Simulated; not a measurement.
# Sr2CuO3 (Immm): the volume at zero pressure

Where does the pressure of Sr2CuO3 (Immm) vanish?

Computed with an electronic-structure code (DFT r²SCAN, scalar-relativistic, plane waves, PAW, unless a step's input says otherwise).

## Step 1: Starting point

The structure is orthorhombic, space group Immm (No. 71). Conventional cell: a = 3.485 Å, b = 3.912 Å, c = 12.688 Å, α = 90.00°, β = 90.00°, γ = 90.00°. Around Sr (site symmetry mm2) lie 7 O at 2.52 to 2.62 Å. Around Cu (site symmetry mmm) lie 4 O at 1.95 to 1.96 Å. O (site symmetry mm2) is surrounded by 1 Cu at 1.95 Å and 5 Sr at 2.52 to 2.62 Å. Around O (site symmetry mmm) lie 2 Cu at 1.96 Å and 4 Sr at 2.56 Å.

Structure file:

```
CELL_PARAMETERS angstrom
-1.74250 1.95600 6.34400
1.74250 -1.95600 6.34400
1.74250 1.95600 -6.34400
ATOMIC_POSITIONS crystal
Sr 0.14760 0.64760 0.50000
Sr 0.85240 0.35240 0.50000
Cu 0.50000 0.00000 0.50000
O 0.34600 0.84600 0.50000
O 0.65400 0.15400 0.50000
O 0.00000 0.00000 0.00000
```

The moments start at Cu 1.00 μB.

## Step 2: First run, at the start cell

input.yaml

```yaml
crystal:
  lattice:
    - [-1.7425, 1.956, 6.344]
    - [1.7425, -1.956, 6.344]
    - [1.7425, 1.956, -6.344]
  atoms:
    - { symbol: Sr, position: [0.1476, 0.6476, 0.5] }
    - { symbol: Sr, position: [0.8524, 0.3524, 0.5] }
    - { symbol: Cu, position: [0.5, 0.0, 0.5], spin: 1.0 }
    - { symbol: O, position: [0.346, 0.846, 0.5] }
    - { symbol: O, position: [0.654, 0.154, 0.5] }
    - { symbol: O, position: [0.0, 0.0, 0.0] }
basis:
  ecutwfc: 420
  ecutrho_ratio: 4
kpoints:
  mp_grid: { grid: [8, 8, 8] }
hamiltonian:
  xc: pbe
scf:
  occupations: { method: gaussian, width: 0.05 }
output:
  forces: true
  stress: true
  eigenvalues: true
  populations: true
magnetization:
  spin_polarized: true
relax:
  f_tol: 0.03
  max_steps: 60
  cell: { stress_tol: 0.3 }
```

Command:

```bash
$ dft run input.yaml --threads 4 --pin off --max-ram 10240MiB --backend cpu --events-out ev --progress --plain --runs-dir out
```

The log of the run:

```text
Warning: RAYON_NUM_THREADS=4 ignored (pool sized by the plan → 4); use --threads N
basis.fft_grid_basis auto: the FFT boxes are laid along the combinations [[1, 0, 1], [0, 1, 1], [0, 0, 1]] of the cell's own vectors, 3.912, 3.485 and 6.864 Å long. The dense box has 27×24×48 points. Along the cell's own vectors, as sized, it would have 48×48×48, 3.56 times as many. Of the 8 symmetry operations that the crystal satisfies within crystal.symmetry.tolerance (time reversal apart; of a slab, those that keep its plane) the dense box along the cell's own vectors carries 8, and the one as laid loses 6 of those. basis.fft_grid_basis: typed keeps the cell's own vectors: state it where this run's energies or levels are differenced outside the engine with another run's, or held beside a run that keeps those vectors.
Engine: dft, x86_64-unknown-linux-gnu
Pseudopotentials: kind: paw
Pseudopotential: Sr, paw, valence charge 10, recommended cutoff 420 eV (normal), Sr.paw
Pseudopotential: Cu, paw, valence charge 19, recommended cutoff 420 eV (normal), Cu.paw
Pseudopotential: O, paw, valence charge 6, recommended cutoff 420 eV (normal), O.paw
Functional definition: PBE
  parameter kappa = 0.804
  parameter beta = 0.06672455060314922
  exchange = pbe_x(kappa = kappa, mu = beta*pi^2/3)
  correlation = pbe_c(beta = beta)
Crystal: 6 atoms, lattice volume = 86.490 Å³
Basis set: ecut = 420 eV, 1699 PW (Γ), FFT grids on a1+a3, a2+a3, a3, exchange–correlation on 54×48×96 points (8 copies of the dense FFT grid, shifted against one another)
Bands: 35, of which v1, the nominal top of the filled ones, is band 29 counted from 1 (28 counted from 0)
Symmetry: 8 space group operations
Space group: Immm (ITA 71), of the structure as read, at distance tolerance 4.4e-5 Å
Magnetic group: BNS 71.533 (UNI 631), of the structure as read, at distance tolerance 4.4e-5 Å
k-points: 95 of 512
Non-local potential: Sr, projectors of the file, l = 0: 3, l = 1: 2, l = 2: 2
Non-local potential: Cu, projectors of the file, l = 0: 3, l = 1: 2, l = 2: 3, l = 3: 1
Non-local potential: O, projectors of the file, l = 0: 2, l = 1: 2, l = 2: 1
PAW form: soft (Blöchl's): semilocal exchange-correlation on the pseudo side does not see the compensation charge
PAW one-centre angular grid: Sr, 110 points (default); XC on 64 Gauss nodes
PAW one-centre angular grid: Cu, 590 points (default); XC on 64 Gauss nodes
PAW one-centre angular grid: O, 110 points (default); XC on 64 Gauss nodes
Initial density: superposition of atomic densities (chi_scale 0.1, normalization cell, long waves kept (reshape's long-wave potential 0.07 eV rms))
Starting moments: Σ|m| = 1 μB on 1 of 6 sites
Initial wavefunctions: pseudopotential atomic-orbital guess
Functional: x = pbe(κ = 0.804, μ = 0.2195149727645171), c = pbe(β = 0.06672455060314922)
SCF iter   1: F=—  HF=-15423.869767 eV  |F-HF|=—  |Δ(HF+E_count)|=         —  Δρ=1.04e-1 (↑1.04e-1 ↓6.19e-2)  dr2=2.43e1  dr2_m=5.38e-1  M=0.435 μB ∫|m|=0.524 μB  β_m=0.30  ethr=3.10e-3  ⟨swp⟩=8.9  Hψ=34920  notcnv=0
preconditioner: auto → Kerker (q_TF=auto, 2.545 Å⁻¹)  [metal: Δε(μ)=0.004 eV  Ē_g=12.528 eV  σ=0.050 eV  W_gap=0.04  n_scr=24 (ndim 8)  ℏωp=26.8 eV  f_vac=0.000  D(μ)=2.36/eV (n_scr^D=16)]
spin=Collinear: Kerker preconditioning applied to the charge; magnetization (m = ρ↑ − ρ↓) channel mixes plain (no charge-response kernel on spin).
SCF iter   2: F=—  HF=-15422.309043 eV  |F-HF|=—  |Δ(HF+E_count)|=    1.56e0  Δρ=5.87e-2 (↑2.83e-2 ↓5.87e-2)  dr2=3.49e0  dr2_m=8.33e-1  M=0.250 μB ∫|m|=0.302 μB  β_m=0.30  ethr=3.10e-3  ⟨swp⟩=3.1  Hψ=15817  notcnv=0  defer=325
preconditioner: auto → Resta (q_TF=auto, 2.545 Å⁻¹)  ε∞=5.2  [insulator: Δε(μ)=0.217 eV  Ē_g=13.024 eV  σ=0.050 eV  W_gap=1.00  n_scr=24 (ndim 8)  ℏωp=26.8 eV  f_vac=0.000  D(μ)=0.00/eV (n_scr^D=0)  ε∞_Penn≈5.2]
spin=Collinear: Resta preconditioning applied to the charge; magnetization (m = ρ↑ − ρ↓) channel mixes plain (no charge-response kernel on spin).
SCF iter   3: F=—  HF=-15421.466019 eV  |F-HF|=—  |Δ(HF+E_count)|=   8.43e-1  Δρ=3.67e-2 (↑3.67e-2 ↓1.69e-2)  dr2=2.38e0  dr2_m=3.59e-1  M=0.250 μB ∫|m|=0.319 μB  β_m=0.30  ethr=3.10e-3  ⟨swp⟩=2.8  Hψ=14705  notcnv=0  defer=363
SCF iter   4: F=—  HF=-15421.026451 eV  |F-HF|=—  |Δ(HF+E_count)|=   4.40e-1  Δρ=2.30e-2 (↑2.30e-2 ↓1.40e-2)  dr2=6.63e-1  dr2_m=2.18e-1  M=0.250 μB ∫|m|=0.302 μB  β_m=0.30  ethr=3.10e-3  ⟨swp⟩=3.0  Hψ=9322  notcnv=0  defer=365
SCF iter   5: F=—  HF=-15420.899383 eV  |F-HF|=—  |Δ(HF+E_count)|=   1.27e-1  Δρ=2.22e-2 (↑7.88e-3 ↓2.22e-2)  dr2=1.83e-1  dr2_m=1.53e-1  M=0.250 μB ∫|m|=0.288 μB  β_m=0.30  ethr=1.16e-3  ⟨swp⟩=3.6  Hψ=13147  notcnv=0  defer=363
SCF iter   6: F=—  HF=-15420.916137 eV  |F-HF|=—  |Δ(HF+E_count)|=   1.68e-2  Δρ=1.40e-2 (↑6.87e-3 ↓1.40e-2)  dr2=4.68e-2  dr2_m=8.09e-2  M=0.250 μB ∫|m|=0.285 μB  β_m=0.30  ethr=3.21e-4  ⟨swp⟩=2.5  Hψ=8556  notcnv=0  defer=343
SCF iter   7: F=—  HF=-15420.920439 eV  |F-HF|=—  |Δ(HF+E_count)|=   4.30e-3  Δρ=8.29e-3 (↑6.70e-3 ↓8.29e-3)  dr2=6.15e-3  dr2_m=4.40e-2  M=0.250 μB ∫|m|=0.283 μB  β_m=0.30  ethr=8.20e-5  ⟨swp⟩=2.4  Hψ=9286  notcnv=0  defer=343
Mixer restart at iter 7: flushing history
spin-set hold released at iteration 7 (site moments contracting): the magnetisation degrees of freedom join the quasi-Newton model from the next iteration; the mixer history was flushed
SCF iter   8: F=—  HF=-15420.922567 eV  |F-HF|=—  |Δ(HF+E_count)|=   2.13e-3  Δρ=5.70e-3 (↑5.70e-3 ↓5.32e-3)  dr2=1.67e-3  dr2_m=2.37e-2  M=0.249 μB ∫|m|=0.281 μB  β_m=0.65  ethr=1.08e-5  ⟨swp⟩=1.5  Hψ=7469  notcnv=0  defer=343
SCF iter   9: F=—  HF=-15420.932673 eV  |F-HF|=—  |Δ(HF+E_count)|=   1.01e-2  Δρ=4.33e-3 (↑2.24e-3 ↓4.33e-3)  dr2=2.40e-2  dr2_m=8.84e-4  M=0.247 μB ∫|m|=0.274 μB  β_m=0.48  ethr=2.93e-6  ⟨swp⟩=2.1  Hψ=12604  notcnv=0  defer=343
SCF iter  10: F=—  HF=-15420.927055 eV  |F-HF|=—  |Δ(HF+E_count)|=   5.62e-3  Δρ=7.09e-4 (↑7.09e-4 ↓5.53e-4)  dr2=8.95e-4  dr2_m=1.78e-5  M=0.247 μB ∫|m|=0.274 μB  β_m=0.59  ethr=2.93e-6  ⟨swp⟩=2.1  Hψ=12910  notcnv=0  defer=343
SCF iter  11: F=—  HF=-15420.926981 eV  |F-HF|=—  |Δ(HF+E_count)|=   7.43e-5  Δρ=1.13e-4 (↑1.13e-4 ↓8.15e-5)  dr2=2.99e-5  dr2_m=2.10e-6  M=0.247 μB ∫|m|=0.273 μB  β_m=0.65  ethr=1.57e-6  ⟨swp⟩=1.8  Hψ=8438  notcnv=0  defer=339
SCF iter  12: F=—  HF=-15420.926964 eV  |F-HF|=—  |Δ(HF+E_count)|=   1.70e-5  Δρ=8.17e-5 (↑4.25e-5 ↓8.17e-5)  dr2=1.01e-5  dr2_m=4.98e-7  M=0.247 μB ∫|m|=0.273 μB  β_m=0.71  ethr=5.24e-8  ⟨swp⟩=2.0  Hψ=10334  notcnv=0  defer=339
SCF iter  13: F=—  HF=-15420.926968 eV  |F-HF|=—  |Δ(HF+E_count)|=   4.48e-6  Δρ=6.88e-5 (↑4.44e-5 ↓6.88e-5)  dr2=8.30e-6  dr2_m=2.18e-7  M=0.247 μB ∫|m|=0.273 μB  β_m=0.86  ethr=1.77e-8  ⟨swp⟩=2.0  Hψ=10112  notcnv=0  defer=339
SCF iter  14: F=—  HF=-15420.926969 eV  |F-HF|=—  |Δ(HF+E_count)|=   7.66e-7  Δρ=8.31e-6 (↑8.24e-6 ↓8.31e-6)  dr2=2.96e-7  dr2_m=9.08e-10  M=0.247 μB ∫|m|=0.273 μB  β_m=0.93  ethr=1.46e-8  ⟨swp⟩=2.0  Hψ=8516  notcnv=0  defer=339
SCF iter  15: F=—  HF=-15420.926969 eV  |F-HF|=—  |Δ(HF+E_count)|=   1.12e-7  Δρ=1.05e-5 (↑8.84e-6 ↓1.05e-5)  dr2=2.37e-7  dr2_m=2.26e-9  M=0.247 μB ∫|m|=0.273 μB  β_m=0.75  ethr=1.75e-10  ⟨swp⟩=14.1  Hψ=35168  notcnv=0
SCF iter  16: F=—  HF=-15420.926969 eV  |F-HF|=—  |Δ(HF+E_count)|=   3.62e-8  Δρ=1.21e-6 (↑1.08e-6 ↓1.21e-6)  dr2=2.00e-9  dr2_m=7.01e-10  M=0.247 μB ∫|m|=0.273 μB  β_m=0.86  ethr=1.75e-10  ⟨swp⟩=3.0  Hψ=24185  notcnv=0
SCF iter  17: F=-15420.926969 eV  HF=-15420.926969 eV  |F-HF|=2.36e-11  |Δ(HF+E_count)|=   2.20e-9  Δρ=4.38e-7 (↑4.38e-7 ↓1.69e-7)  dr2=1.75e-10  dr2_m=3.30e-11  M=0.247 μB ∫|m|=0.273 μB  ethr=3.50e-12  ⟨swp⟩=2.8  Hψ=13561  notcnv=0
SCF 1 converged in 17 iterations: F = -15420.926969 eV  dr2 = 1.75e-10
relax step   1: F+E_penalty+E_count = -15420.92696923 eV  Δ(F+E_penalty+E_count) = +0.000e0 eV  max|allowed force component| = 1.876e-1 eV/Å  Δτ_max = 0.0000 Å  P = +3.182 GPa  Ω = 86.490 Å³  (17 SCF iters, dr2 threshold 1.00e-7 eV, accepted)
[... 22 lines left out ...]
relax step   2: F+E_penalty+E_count = -15420.89750771 eV  Δ(F+E_penalty+E_count) = +2.946e-2 eV  max|allowed force component| = 4.779e-1 eV/Å  Δτ_max = 0.0522 Å  P = -1.124 GPa  Ω = 90.727 Å³  energy of the carried Pulay correction = -1.156e-2 eV  (11 SCF iters, dr2 threshold 6.00e-7 eV, rejected (line search))
[... 22 lines left out ...]
relax step   3: F+E_penalty+E_count = -15420.95018835 eV  Δ(F+E_penalty+E_count) = -2.322e-2 eV  max|allowed force component| = 3.182e-2 eV/Å  Δτ_max = 0.0135 Å  P = -0.172 GPa  Ω = 89.216 Å³  energy of the carried Pulay correction = -7.500e-3 eV  (13 SCF iters, accepted)
[... 13 lines left out ...]
relax step   4: F+E_penalty+E_count = -15420.95082887 eV  Δ(F+E_penalty+E_count) = -6.405e-4 eV  max|allowed force component| = 1.999e-2 eV/Å  Δτ_max = 0.0012 Å  P = -0.076 GPa  Ω = 89.134 Å³  energy of the carried Pulay correction = -7.279e-3 eV  (6 SCF iters, dr2 threshold 6.00e-7 eV, accepted)
[... 12 lines left out ...]
relax step   5: F+E_penalty+E_count = -15420.95148205 eV  Δ(F+E_penalty+E_count) = -6.532e-4 eV  max|allowed force component| = 1.316e-2 eV/Å  Δτ_max = 0.0027 Å  P = +0.035 GPa  Ω = 89.038 Å³  energy of the carried Pulay correction = -7.018e-3 eV  (6 SCF iters, dr2 threshold 3.33e-7 eV, accepted)
[... 13 lines left out ...]
relax step   6: F+E_penalty+E_count = -15420.95992237 eV  Δ(F+E_penalty+E_count) = -8.440e-3 eV  max|allowed force component| = 1.292e-2 eV/Å  Δτ_max = 0.0000 Å  P = +0.188 GPa  Ω = 89.038 Å³  stress off target by 2.61e-1 GPa  SCF on the basis re-selected at this cell (its energy is not comparable with the rows above)  (7 SCF iters)
basis re-selected at this cell: Δ(F+E_penalty+E_count) = -8.440e-3 eV, ΔP = +0.153 GPa vs the last step (what re-selecting the basis moved, of the pressure what is left beyond the Pulay correction that the steps carried, after the strain that the cell walked since its last selection, with what the two solves' SCF thresholds leave and, on support functions, any second-order correction that the steps lacked; it is no measure of the basis error at this ecutwfc). This SCF's stress stands 2.61e-1 GPa from its target on what of the cell is left free (relax.cell.stress_tol is 3.00e-1 GPa) and its largest allowed force component is 1.29e-2 eV/Å (relax.f_tol is 3.00e-2 eV/Å): within both
SCF converged after 7 iterations
Magnetization: 0.2476 μB (28.6238 up, 28.3762 down)
Absolute magnetization: 0.2713 μB (∫|ρ↑−ρ↓|, with the PAW one-centre terms)
Spin contamination: 0.0005 ħ² per cell (⟨S²⟩ above its minimum at these occupations)
Per-site moments (μB) at R_I (Å): [(0.0004240684510507936, 1.0380732429601511), (0.00042406845105073435, 1.0380732429601507), (0.14029093271612575, 0.8097447432429488), (0.025447860881103086, 0.8097447432429493), (0.025447860881102926, 0.8097447432429488), (0.04918304917933838, 0.8182064707911388)]
Free energy (F): -15420.959922 eV
Harris-Foulkes:  -15420.959922 eV  (|F-HF|=2.09e-10)
Internal energy: -15420.959734 eV  (E = F + TS)
E sigma→0 (E₀):  -15420.959828 eV
Entropy (-TS):   -0.000188 eV (-0.031 meV/atom)
Fermi energy:    10.003623 eV
--- Per-component energies (eV) ---
  E_band       = -587.939241
  E_kinetic    = 1316.222868
  E_local      = -8131.069840  (includes V_loc(G=0)·N_el)
  E_nonlocal   = 936.222642
  E_hartree    = 3324.777808
  E_xc         = -660.590154
  E_vxc        = -726.104521  (∫ρ·V_xc dr)
  E_paw        = -7522.147412  (= ΣΔE_a)
  E_vpaw       = -632.774225  (= ΣTr[D̂ρ^β])
  E_aug_tail   = 0.007628  (compensation charges beyond the density's cutoff)
  E_ewald      = -4684.383273
  E_smearing   = -0.000188  (= −TS)
  E_closure    = 0.000000  (closes the sum)
  Σ components = -15420.959922   (vs F -15420.959922, Δ=0.00e0)
--- Forces (eV/Å), atoms counted from 1 ---
  atom   1  Sr     0.00000000     0.00000000     0.01291609
  atom   2  Sr     0.00000000     0.00000000    -0.01291609
  atom   3  Cu     0.00000000     0.00000000     0.00000000
  atom   4  O      0.00000000     0.00000000     0.00440855
  atom   5  O      0.00000000     0.00000000    -0.00440855
  atom   6  O      0.00000000     0.00000000     0.00000000
  max |Σ_I F_I| component: 0.00e0 eV/Å
--- Stress (GPa, compression-positive) ---
        0.260836       0.000000       0.000000
        0.000000       0.231884       0.000000
        0.000000       0.000000       0.070507
  P = ⅓ Tr σ = 0.1877 GPa (1.877 kbar)
--- Band table (eV; the first three rows and the last of 190) ---
  k-point 0 ↑: bands = ["-102.9925", "-60.4653", "-60.4612", "-60.1425", "-23.8499", "-23.7613", "-8.3990", "-7.4881", "-7.2706", "-5.9160", "-5.7627", "-5.6534", "-5.5704", "-5.4850", "-5.2815", "5.2048", "5.6284", "6.1426", "6.4717", "6.6388", "6.7374", "7.0103", "7.1218", "7.9581", "8.1529", "8.3262", "8.3742", "8.4568", "8.6583", "11.5583", "13.2097", "13.8018", "15.5136", "15.5807", "15.9400"]
[... 3 lines left out ...]
--- Relaxed structure (5 steps of the walk, 4 accepted, 1 SCFs on fresh bases) ---
  F+E_penalty+E_count = -15420.95992237 eV   max|allowed force component| = 1.292e-2 eV/Å   (the final SCF, on the basis selected at the relaxed cell)
  cell:  # Å, volume = 89.0380 Å³
    - [-1.7700996832440212, 1.9835308382815489, 6.3398430694525425]
    - [1.7700996832440212, -1.9835308382815489, 6.3398430694525425]
    - [1.7700996832440212, 1.9835308382815489, -6.3398430694525425]
  atoms:
    - { symbol: Sr, position: [0.14671375100625517, 0.646713751006255, 0.5] }
    - { symbol: Sr, position: [0.8532862489937447, 0.3532862489937447, 0.49999999999999994] }
    - { symbol: Cu, position: [0.49999999999999994, 1.4197724494243062e-19, 0.49999999999999994] }
    - { symbol: O, position: [0.3451840575648225, 0.8451840575648225, 0.5] }
    - { symbol: O, position: [0.6548159424351773, 0.15481594243517738, 0.5] }
    - { symbol: O, position: [2.7059480450326582e-20, 2.705948045032651e-20, 7.099668239297691e-35] }
--- Löwdin populations: 6 sites ---
  site symbol       q [e]    m [muB]
     0     Sr      8.3333    -0.0000
     1     Sr      8.3333    -0.0000
     2     Cu     18.1007     0.1194
     3      O      7.1974     0.0329
     4      O      7.1974     0.0329
     5      O      7.1295     0.0615
  spilling = 0.012430 (of n_electrons = 57.000000)
```

Run time: 1.7 min. Hardware: 4 threads of Intel Xeon at 2.70GHz, shared host; peak memory 0.74 GiB.

The steps of the relaxation:

```csv
step,energy from step 1 (meV/atom),largest force component (eV/Å),pressure (GPa),volume (Å³/atom)
1,0.0,0.188,3.18,14.415
2,4.9,0.478,-1.12,15.121
3,-3.9,0.032,-0.17,14.869
4,-4.0,0.020,-0.08,14.856
5,-4.1,0.013,0.03,14.840
6,-5.5,0.013,0.19,14.840
```

Step 1 is the start. Step 2 was tried and not accepted. Step 6 repeats the geometry before it on a plane-wave basis chosen anew for the final cell, which shifts the energy by -1.4 meV/atom. The run keeps the 8 symmetry operations that it found, so it can't reach a distortion that breaks them.

This gives: volume 14.840 Å³/atom, pressure 0.19 GPa, no gap, moments in the atoms' spheres Cu 0.14 μB.

[end of part 1 of 3]
